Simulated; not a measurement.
# TiF₂ (quintet): B2PLYP, RPA-PBE over vertical spin and charge gaps, def2-SVP

Aim: run TiF₂ (quintet) with these functionals over vertical spin and charge gaps, and hold them against the top wave-function level at the same points.

The runs use an electronic-structure code, Gaussian basis; def2-SVP, all electrons in the functionals, frozen cores in the correlation of double hybrids and RPA.

To be run: B2PLYP, RPA-PBE, at charge 0, quintet; charge 0, triplet; charge 0, septet; charge 1, quartet; charge 1, sextet.

16 further runs of the same task are left out: 11 for a known fault of the program, 5 set aside as unsound or not needed.

### Step 1. What is computed

The geometry is a PBE0/def2-TZVP stationary point (not a proven minimum).

3 atoms, charge 0, spin multiplicity 5.

Atoms are counted from 1 here; the program's logs count them from 0.

Bond lengths: Ti1–F2 2.016 Å, Ti1–F3 2.016 Å. Angles: F2–Ti1–F3 180.0°.

No dispersion term is added.

The geometry shown and the zero of energy belong to the point charge 0, quintet. The yardstick, UCCSD(T), and other wave-function levels (R restricted, U unrestricted, valence and pair active spaces) come from earlier runs.

### Step 2. B2PLYP, charge 0, quintet

The input, in.yaml:

```yaml
crystal:
  periodic: [false, false, false]
  atoms:
    - {symbol: Ti, position_ang: [0.000000, 0.000000, 0.000000]}
    - {symbol: F, position_ang: [0.000000, 0.000000, -2.015600]}
    - {symbol: F, position_ang: [0.000000, 0.000000, 2.015600]}
basis:
  gaussian: {orbitals: def2-SVP}
magnetization: {spin_polarized: true, initial_magnetization: 4}
hamiltonian: {xc: {name: B2PLYP}}
correlation: {electrons: outside_noble_gas}
```

The run is started by

```sh
dft run in.yaml --threads 1 --pin off --events-out ev --progress --plain --max-ram 2816MiB --backend cpu
```

The log of the run:

```text
Functional definition: B2PLYP
  name "B2PLYP"
  cite "Grimme, J. Chem. Phys. 124, 034108 (2006) doi:10.1063/1.2148954"
  cite "Becke, Phys. Rev. A 38, 3098 (1988) doi:10.1103/PhysRevA.38.3098"
  cite "Lee, Yang & Parr, Phys. Rev. B 37, 785 (1988) doi:10.1103/PhysRevB.37.785"
  parameter a = 0.53
  parameter c = 0.27
  exchange = (1 - a)*b88_x + a*exact_x
  correlation = (1 - c)*lyp_c + c*(mp2_os + mp2_ss)
602 factors; integrals over basis functions are off by at most 8.4e-4 eV
mean field evaluation 1: about -28521.6017 eV, gradient 1.4e1 eV
mean field evaluation 2: about -28521.6337 eV, gradient 1.4e1 eV
mean field evaluation 4: about -28522.5052 eV, gradient 2.0e0 eV
mean field evaluation 8: about -28522.5504 eV, gradient 2.3e-1 eV
mean field evaluation 16: about -28522.5521 eV, gradient 1.1e-3 eV
mean field evaluation 32: about -28522.6124 eV, gradient 5.8e-1 eV
mean field evaluation 64: about -28522.8519 eV, gradient 1.9e-2 eV
mean field evaluation 96: about -28522.8518 eV, gradient 3.3e-2 eV
mean field evaluation 128: about -28522.8518 eV, gradient 1.3e-3 eV
mean field evaluation 160: about -28522.8080 eV, gradient 1.1e0 eV
mean field -28522.85185103 eV, -1048.1954720422 hartree, gradient 4.0e-10 eV, S^2 6.004531; 9 other end points of the search recorded, 0 dependent functions left out
11 core orbitals not correlated: weight in the atoms' cores, before any rotation towards them, 0.895 or more for the frozen orbitals, at most 0.100 for the correlated occupied ones
reference -28522.85200246 eV, -1048.1954776070 hartree; 11, 7 occupied and 37, 41 virtual orbitals, 602 factors
second order -12.12769186 eV of doubles, -0.00000000 eV of singles
Total energy: -28526.12647926 eV, -1048.3158124100 hartree
```

It took 66 s on 1 thread of AMD EPYC 7R13, shared host.

From the report: ⟨S²⟩ of the determinant 6.005 (pure quintet: 6.00).

### Step 3. B2PLYP, charge 0, triplet

in.yaml: that of step 2 with these lines changed.

```diff
@@ -8,3 +8,3 @@
   gaussian: {orbitals: def2-SVP}
-magnetization: {spin_polarized: true, initial_magnetization: 4}
+magnetization: {spin_polarized: true, initial_magnetization: 2}
 hamiltonian: {xc: {name: B2PLYP}}
```

Same command.

The log of the run:

```text
Functional definition: B2PLYP
  name "B2PLYP"
  cite "Grimme, J. Chem. Phys. 124, 034108 (2006) doi:10.1063/1.2148954"
  cite "Becke, Phys. Rev. A 38, 3098 (1988) doi:10.1103/PhysRevA.38.3098"
  cite "Lee, Yang & Parr, Phys. Rev. B 37, 785 (1988) doi:10.1103/PhysRevB.37.785"
  parameter a = 0.53
  parameter c = 0.27
  exchange = (1 - a)*b88_x + a*exact_x
  correlation = (1 - c)*lyp_c + c*(mp2_os + mp2_ss)
602 factors; integrals over basis functions are off by at most 8.4e-4 eV
mean field evaluation 1: about -28521.3502 eV, gradient 3.8e1 eV
mean field evaluation 2: about -28521.3718 eV, gradient 3.8e1 eV
mean field evaluation 4: about -28527.8466 eV, gradient 7.9e0 eV
mean field evaluation 8: about -28528.3464 eV, gradient 3.9e-1 eV
mean field evaluation 16: about -28528.3490 eV, gradient 2.6e-4 eV
mean field evaluation 32: about -28528.3057 eV, gradient 1.6e-1 eV
mean field evaluation 64: about -28442.4487 eV, gradient 8.3e1 eV
mean field -28528.34900746 eV, -1048.3974888147 hartree, gradient 3.1e-6 eV, S^2 2.006089; 6 other end points of the search recorded, 0 dependent functions left out
11 core orbitals not correlated: weight in the atoms' cores, before any rotation towards them, 0.991 or more for the frozen orbitals, at most 0.008 for the correlated occupied ones
reference -28528.34918202 eV, -1048.3974952297 hartree; 10, 8 occupied and 38, 40 virtual orbitals, 602 factors
second order -14.52403826 eV of doubles, -0.00000000 eV of singles
Total energy: -28532.27067235 eV, -1048.5416073413 hartree
```

Wall time 9.5 s (1 thread of AMD EPYC 7R13, shared host).

From the report: ⟨S²⟩ of the determinant 2.006 (pure triplet: 2.00).

From charge 0, quintet: -141.7 kcal/mol.

### Step 4. B2PLYP, charge 0, septet

in.yaml: that of step 3 with these lines changed.

```diff
@@ -8,3 +8,3 @@
   gaussian: {orbitals: def2-SVP}
-magnetization: {spin_polarized: true, initial_magnetization: 2}
+magnetization: {spin_polarized: true, initial_magnetization: 6}
 hamiltonian: {xc: {name: B2PLYP}}
```

Same command.

The log of the run:

```text
Functional definition: B2PLYP
  name "B2PLYP"
  cite "Grimme, J. Chem. Phys. 124, 034108 (2006) doi:10.1063/1.2148954"
  cite "Becke, Phys. Rev. A 38, 3098 (1988) doi:10.1103/PhysRevA.38.3098"
  cite "Lee, Yang & Parr, Phys. Rev. B 37, 785 (1988) doi:10.1103/PhysRevB.37.785"
  parameter a = 0.53
  parameter c = 0.27
  exchange = (1 - a)*b88_x + a*exact_x
  correlation = (1 - c)*lyp_c + c*(mp2_os + mp2_ss)
602 factors; integrals over basis functions are off by at most 8.4e-4 eV
mean field evaluation 1: about -28507.6926 eV, gradient 2.5e1 eV
mean field evaluation 2: about -28507.7501 eV, gradient 2.5e1 eV
mean field evaluation 4: about -28511.4187 eV, gradient 1.7e0 eV
mean field evaluation 8: about -28511.4821 eV, gradient 5.4e-1 eV
mean field evaluation 16: about -28516.1163 eV, gradient 7.2e-1 eV
mean field evaluation 32: about -28516.4882 eV, gradient 1.3e-2 eV
mean field evaluation 64: about -28511.5460 eV, gradient 5.4e-1 eV
mean field evaluation 96: about -28516.4942 eV, gradient 4.4e-3 eV
mean field evaluation 128: about -28516.3969 eV, gradient 5.8e-1 eV
mean field evaluation 160: about -28516.4888 eV, gradient 5.0e-1 eV
mean field evaluation 192: about -28516.4891 eV, gradient 1.2e-2 eV
mean field evaluation 224: about -28516.4943 eV, gradient 1.3e-3 eV
mean field -28516.49428108 eV, -1047.9618356557 hartree, gradient 2.8e-6 eV, S^2 12.004062; 14 other end points of the search recorded, 0 dependent functions left out
11 core orbitals not correlated: weight in the atoms' cores, before any rotation towards them, 0.633 or more for the frozen orbitals, at most 0.362 for the correlated occupied ones
reference -28516.49440279 eV, -1047.9618401285 hartree; 12, 6 occupied and 36, 42 virtual orbitals, 602 factors
second order -9.82041991 eV of doubles, -0.00000000 eV of singles
Total energy: -28519.14591617 eV, -1048.0592814478 hartree
```

Run time: 70 s. Hardware: 1 thread of AMD EPYC 7R13, shared host.

From the report: ⟨S²⟩ of the determinant 12.004 (pure septet: 12.00).

From charge 0, quintet: +161.0 kcal/mol.

### Step 5. B2PLYP, charge 1, quartet

in.yaml: that of step 4 with these lines changed.

```diff
@@ -8,3 +8,4 @@
   gaussian: {orbitals: def2-SVP}
-magnetization: {spin_polarized: true, initial_magnetization: 6}
+total_charge: 1
+magnetization: {spin_polarized: true, initial_magnetization: 3}
 hamiltonian: {xc: {name: B2PLYP}}
```

The command is unchanged.

The log of the run:

```text
Functional definition: B2PLYP
  name "B2PLYP"
  cite "Grimme, J. Chem. Phys. 124, 034108 (2006) doi:10.1063/1.2148954"
  cite "Becke, Phys. Rev. A 38, 3098 (1988) doi:10.1103/PhysRevA.38.3098"
  cite "Lee, Yang & Parr, Phys. Rev. B 37, 785 (1988) doi:10.1103/PhysRevB.37.785"
  parameter a = 0.53
  parameter c = 0.27
  exchange = (1 - a)*b88_x + a*exact_x
  correlation = (1 - c)*lyp_c + c*(mp2_os + mp2_ss)
602 factors; integrals over basis functions are off by at most 8.4e-4 eV
mean field evaluation 1: about -28507.3351 eV, gradient 4.4e1 eV
mean field evaluation 2: about -28507.3952 eV, gradient 4.4e1 eV
mean field evaluation 4: about -28514.5654 eV, gradient 4.1e0 eV
mean field evaluation 8: about -28515.3686 eV, gradient 2.0e0 eV
mean field evaluation 16: about -28516.3318 eV, gradient 6.1e-1 eV
mean field evaluation 32: about -28516.4361 eV, gradient 6.8e-2 eV
mean field evaluation 64: about -28516.4362 eV, gradient 3.1e-2 eV
mean field evaluation 96: about -28516.4357 eV, gradient 2.3e-1 eV
mean field evaluation 128: about -28516.4327 eV, gradient 4.1e-1 eV
mean field evaluation 160: about -28436.4242 eV, gradient 4.7e1 eV
mean field -28516.43622669 eV, -1047.9597021960 hartree, gradient 1.5e-10 eV, S^2 3.776718; 8 other end points of the search recorded, 0 dependent functions left out
11 core orbitals not correlated: weight in the atoms' cores, before any rotation towards them, 0.986 or more for the frozen orbitals, at most 0.013 for the correlated occupied ones
reference -28516.43642108 eV, -1047.9597093398 hartree; 10, 7 occupied and 38, 41 virtual orbitals, 602 factors
second order -14.02429260 eV of doubles, -0.00000000 eV of singles
Total energy: -28520.22298008 eV, -1048.0988628165 hartree
```

Run time: 49 s. Hardware: 1 thread of AMD EPYC 7R13, shared host.

From the report: ⟨S²⟩ of the determinant 3.777 (pure quartet: 3.75).

From charge 0, quintet: +136.1 kcal/mol.

### Step 6. B2PLYP, charge 1, sextet

in.yaml: that of step 5 with these lines changed.

```diff
@@ -9,3 +9,3 @@
 total_charge: 1
-magnetization: {spin_polarized: true, initial_magnetization: 3}
+magnetization: {spin_polarized: true, initial_magnetization: 5}
 hamiltonian: {xc: {name: B2PLYP}}
```

Launched as before.

The log of the run:

```text
Functional definition: B2PLYP
  name "B2PLYP"
  cite "Grimme, J. Chem. Phys. 124, 034108 (2006) doi:10.1063/1.2148954"
  cite "Becke, Phys. Rev. A 38, 3098 (1988) doi:10.1103/PhysRevA.38.3098"
  cite "Lee, Yang & Parr, Phys. Rev. B 37, 785 (1988) doi:10.1103/PhysRevB.37.785"
  parameter a = 0.53
  parameter c = 0.27
  exchange = (1 - a)*b88_x + a*exact_x
  correlation = (1 - c)*lyp_c + c*(mp2_os + mp2_ss)
602 factors; integrals over basis functions are off by at most 8.4e-4 eV
mean field evaluation 1: about -28505.4615 eV, gradient 2.2e1 eV
mean field evaluation 2: about -28505.5461 eV, gradient 2.2e1 eV
mean field evaluation 4: about -28507.2391 eV, gradient 1.6e0 eV
mean field evaluation 8: about -28507.2610 eV, gradient 3.4e-1 eV
mean field evaluation 16: about -28510.3325 eV, gradient 8.4e0 eV
mean field evaluation 32: about -28512.4268 eV, gradient 1.1e-1 eV
mean field evaluation 64: about -28507.2642 eV, gradient 3.6e-2 eV
mean field evaluation 96: about -28512.4255 eV, gradient 6.9e-2 eV
mean field evaluation 128: about -28512.4262 eV, gradient 1.7e-2 eV
mean field -28512.42708525 eV, -1047.8123689658 hartree, gradient 1.9e-10 eV, S^2 8.754082; 8 other end points of the search recorded, 0 dependent functions left out
11 core orbitals not correlated: weight in the atoms' cores, before any rotation towards them, 0.938 or more for the frozen orbitals, at most 0.060 for the correlated occupied ones
reference -28512.42722556 eV, -1047.8123741220 hartree; 11, 6 occupied and 37, 42 virtual orbitals, 602 factors
second order -9.55907626 eV of doubles, -0.00000000 eV of singles
Total energy: -28515.00817615 eV, -1047.9072223068 hartree
```

It took 38 s on 1 thread of AMD EPYC 7R13, shared host.

From the report: ⟨S²⟩ of the determinant 8.754 (pure sextet: 8.75).

From charge 0, quintet: +256.4 kcal/mol.

### Step 7. RPA-PBE, charge 0, quintet

The input, in.yaml:

```yaml
crystal:
  periodic: [false, false, false]
  atoms:
    - {symbol: Ti, position_ang: [0.000000, 0.000000, 0.000000]}
    - {symbol: F, position_ang: [0.000000, 0.000000, -2.015600]}
    - {symbol: F, position_ang: [0.000000, 0.000000, 2.015600]}
basis:
  gaussian: {orbitals: def2-SVP}
magnetization: {spin_polarized: true, initial_magnetization: 4}
hamiltonian: {xc: {name: PBE}}
correlation: {method: rpa, electrons: outside_noble_gas}
```

The command is unchanged.

The log of the run:

```text
Functional definition: PBE
  name "PBE"
  cite "Perdew, Burke & Ernzerhof, Phys. Rev. Lett. 77, 3865 (1996) doi:10.1103/PhysRevLett.77.3865"
  parent pbe
  parameter kappa = 0.804
  parameter beta = 0.06672455060314922
  exchange = pbe_x(kappa = kappa, mu = beta*pi^2/3)
  correlation = pbe_c(beta = beta)
602 factors; integrals over basis functions are off by at most 8.4e-4 eV
mean field evaluation 1: about -28520.6872 eV, gradient 2.8e1 eV
mean field evaluation 2: about -28520.6876 eV, gradient 2.8e1 eV
mean field evaluation 4: about -28525.1799 eV, gradient 1.9e1 eV
mean field evaluation 8: about -28526.2689 eV, gradient 1.2e1 eV
mean field evaluation 16: about -28527.0597 eV, gradient 2.6e-1 eV
mean field evaluation 32: about -28527.0602 eV, gradient 1.6e-5 eV
mean field evaluation 64: about -28526.9572 eV, gradient 8.5e-3 eV
mean field evaluation 96: about -28526.9570 eV, gradient 1.1e-1 eV
mean field evaluation 128: about -28527.0602 eV, gradient 3.5e-3 eV
mean field evaluation 160: about -28526.9664 eV, gradient 1.1e0 eV
mean field evaluation 192: about -28527.0054 eV, gradient 5.1e-1 eV
mean field evaluation 224: about -28526.7868 eV, gradient 4.4e-1 eV
mean field evaluation 256: about -28527.0602 eV, gradient 2.3e-2 eV
mean field evaluation 288: about -28526.6469 eV, gradient 4.6e-1 eV
mean field evaluation 320: about -28526.7192 eV, gradient 1.9e-1 eV
mean field evaluation 352: about -28527.0602 eV, gradient 5.0e-3 eV
mean field evaluation 384: about -28527.0560 eV, gradient 8.9e-1 eV
mean field evaluation 416: about -28527.0601 eV, gradient 6.1e-2 eV
mean field evaluation 448: about -28526.7049 eV, gradient 1.1e-1 eV
mean field evaluation 480: about -28526.8999 eV, gradient 1.1e0 eV
mean field evaluation 512: about -28527.0601 eV, gradient 1.5e-3 eV
mean field evaluation 544: about -28516.6261 eV, gradient 1.8e1 eV
mean field -28527.06016633 eV, -1048.3501247767 hartree, gradient 2.1e-10 eV, S^2 6.002069; 27 other end points of the search recorded, 0 dependent functions left out
11 core orbitals not correlated: weight in the atoms' cores, before any rotation towards them, 0.984 or more for the frozen orbitals, at most 0.014 for the correlated occupied ones
reference -28486.41748846 eV, -1046.8565339136 hartree; 11, 7 occupied and 37, 41 virtual orbitals, 602 factors
Total energy: -28507.23082640 eV, -1047.6214099750 hartree
```

Wall time 93 s (1 thread of AMD EPYC 7R13, shared host).

From the report: ⟨S²⟩ of the determinant 6.002 (pure quintet: 6.00).

### Step 8. RPA-PBE, charge 0, triplet

in.yaml: that of step 7 with these lines changed.

```diff
@@ -8,3 +8,3 @@
   gaussian: {orbitals: def2-SVP}
-magnetization: {spin_polarized: true, initial_magnetization: 4}
+magnetization: {spin_polarized: true, initial_magnetization: 2}
 hamiltonian: {xc: {name: PBE}}
```

The command is unchanged.

The log of the run:

```text
Functional definition: PBE
  name "PBE"
  cite "Perdew, Burke & Ernzerhof, Phys. Rev. Lett. 77, 3865 (1996) doi:10.1103/PhysRevLett.77.3865"
  parent pbe
  parameter kappa = 0.804
  parameter beta = 0.06672455060314922
  exchange = pbe_x(kappa = kappa, mu = beta*pi^2/3)
  correlation = pbe_c(beta = beta)
602 factors; integrals over basis functions are off by at most 8.4e-4 eV
mean field evaluation 1: about -28526.8458 eV, gradient 3.7e1 eV
mean field evaluation 2: about -28526.8478 eV, gradient 3.7e1 eV
mean field evaluation 4: about -28527.5656 eV, gradient 2.5e1 eV
mean field evaluation 8: about -28531.8029 eV, gradient 3.5e-1 eV
mean field evaluation 16: about -28531.8000 eV, gradient 1.7e-2 eV
mean field evaluation 32: about -28530.6769 eV, gradient 6.7e0 eV
mean field evaluation 64: about -28530.9478 eV, gradient 1.3e-2 eV
mean field evaluation 96: about -28531.2843 eV, gradient 1.4e0 eV
mean field evaluation 128: about -28531.8041 eV, gradient 9.5e-2 eV
mean field evaluation 160: about -28531.8000 eV, gradient 2.5e-6 eV
mean field evaluation 192: about -28531.8042 eV, gradient 2.1e-1 eV
mean field -28531.80456311 eV, -1048.5244781427 hartree, gradient 7.5e-6 eV, S^2 2.010117; 17 other end points of the search recorded, 0 dependent functions left out
11 core orbitals not correlated: weight in the atoms' cores, before any rotation towards them, 0.995 or more for the frozen orbitals, at most 0.005 for the correlated occupied ones
reference -28491.70096895 eV, -1047.0506982405 hartree; 10, 8 occupied and 38, 40 virtual orbitals, 602 factors
Total energy: -28510.79815930 eV, -1047.7525070412 hartree
```

Wall time 16 s (1 thread of AMD EPYC 7R13, shared host).

From the report: ⟨S²⟩ of the determinant 2.010 (pure triplet: 2.00).

From charge 0, quintet: -82.3 kcal/mol.

### Step 9. RPA-PBE, charge 0, septet

in.yaml: that of step 8 with these lines changed.

```diff
@@ -8,3 +8,3 @@
   gaussian: {orbitals: def2-SVP}
-magnetization: {spin_polarized: true, initial_magnetization: 2}
+magnetization: {spin_polarized: true, initial_magnetization: 6}
 hamiltonian: {xc: {name: PBE}}
```

Same command.

The log of the run:

```text
Functional definition: PBE
  name "PBE"
  cite "Perdew, Burke & Ernzerhof, Phys. Rev. Lett. 77, 3865 (1996) doi:10.1103/PhysRevLett.77.3865"
  parent pbe
  parameter kappa = 0.804
  parameter beta = 0.06672455060314922
  exchange = pbe_x(kappa = kappa, mu = beta*pi^2/3)
  correlation = pbe_c(beta = beta)
602 factors; integrals over basis functions are off by at most 8.4e-4 eV
mean field evaluation 1: about -28499.7572 eV, gradient 5.1e1 eV
mean field evaluation 2: about -28499.7569 eV, gradient 5.1e1 eV
mean field evaluation 4: about -28492.8591 eV, gradient 3.3e1 eV
mean field evaluation 8: about -28500.3199 eV, gradient 4.8e1 eV
mean field evaluation 16: about -28518.3732 eV, gradient 4.7e-2 eV
mean field evaluation 32: about -28518.3740 eV, gradient 2.7e-2 eV
mean field evaluation 64: about -28517.9999 eV, gradient 2.3e-1 eV
mean field evaluation 96: about -28517.9485 eV, gradient 1.2e-4 eV
mean field evaluation 128: about -28518.0177 eV, gradient 3.2e-6 eV
mean field evaluation 160: about -28518.3650 eV, gradient 4.9e-2 eV
mean field evaluation 192: about -28518.3739 eV, gradient 1.3e-1 eV
mean field evaluation 224: about -28518.3619 eV, gradient 1.5e-3 eV
mean field evaluation 256: about -28518.3619 eV, gradient 5.8e-6 eV
mean field evaluation 288: about -28518.3555 eV, gradient 4.5e-1 eV
mean field evaluation 320: about -28518.0292 eV, gradient 5.2e-1 eV
mean field evaluation 352: about -28518.3635 eV, gradient 3.8e-1 eV
mean field evaluation 384: about -28518.3530 eV, gradient 4.1e-1 eV
mean field evaluation 416: about -28518.0609 eV, gradient 4.3e-1 eV
mean field evaluation 448: about -28518.0144 eV, gradient 4.5e-1 eV
mean field evaluation 480: about -28518.3737 eV, gradient 1.3e-1 eV
mean field evaluation 512: about -28518.1789 eV, gradient 7.1e0 eV
mean field evaluation 544: about -28518.3740 eV, gradient 3.0e-2 eV
mean field evaluation 576: about -28518.3718 eV, gradient 2.8e-2 eV
mean field evaluation 608: about -28513.1294 eV, gradient 1.7e1 eV
mean field evaluation 640: about -28518.1729 eV, gradient 2.4e-1 eV
mean field evaluation 672: about -28518.3673 eV, gradient 2.1e-2 eV
mean field evaluation 704: about -28518.3619 eV, gradient 4.7e-4 eV
mean field evaluation 736: about -28511.1696 eV, gradient 6.7e0 eV
mean field -28518.37404035 eV, -1048.0309155345 hartree, gradient 2.9e-10 eV, S^2 12.001879; 31 other end points of the search recorded, 0 dependent functions left out
11 core orbitals not correlated: weight in the atoms' cores, before any rotation towards them, 0.821 or more for the frozen orbitals, at most 0.175 for the correlated occupied ones
reference -28483.08614740 eV, -1046.7341093879 hartree; 12, 6 occupied and 36, 42 virtual orbitals, 602 factors
Total energy: -28498.53083921 eV, -1047.3016913430 hartree
```

Wall time 2.9 min (1 thread of AMD EPYC 7R13, shared host).

From the report: ⟨S²⟩ of the determinant 12.002 (pure septet: 12.00).

From charge 0, quintet: +200.6 kcal/mol.

[end of part 1 of 2]
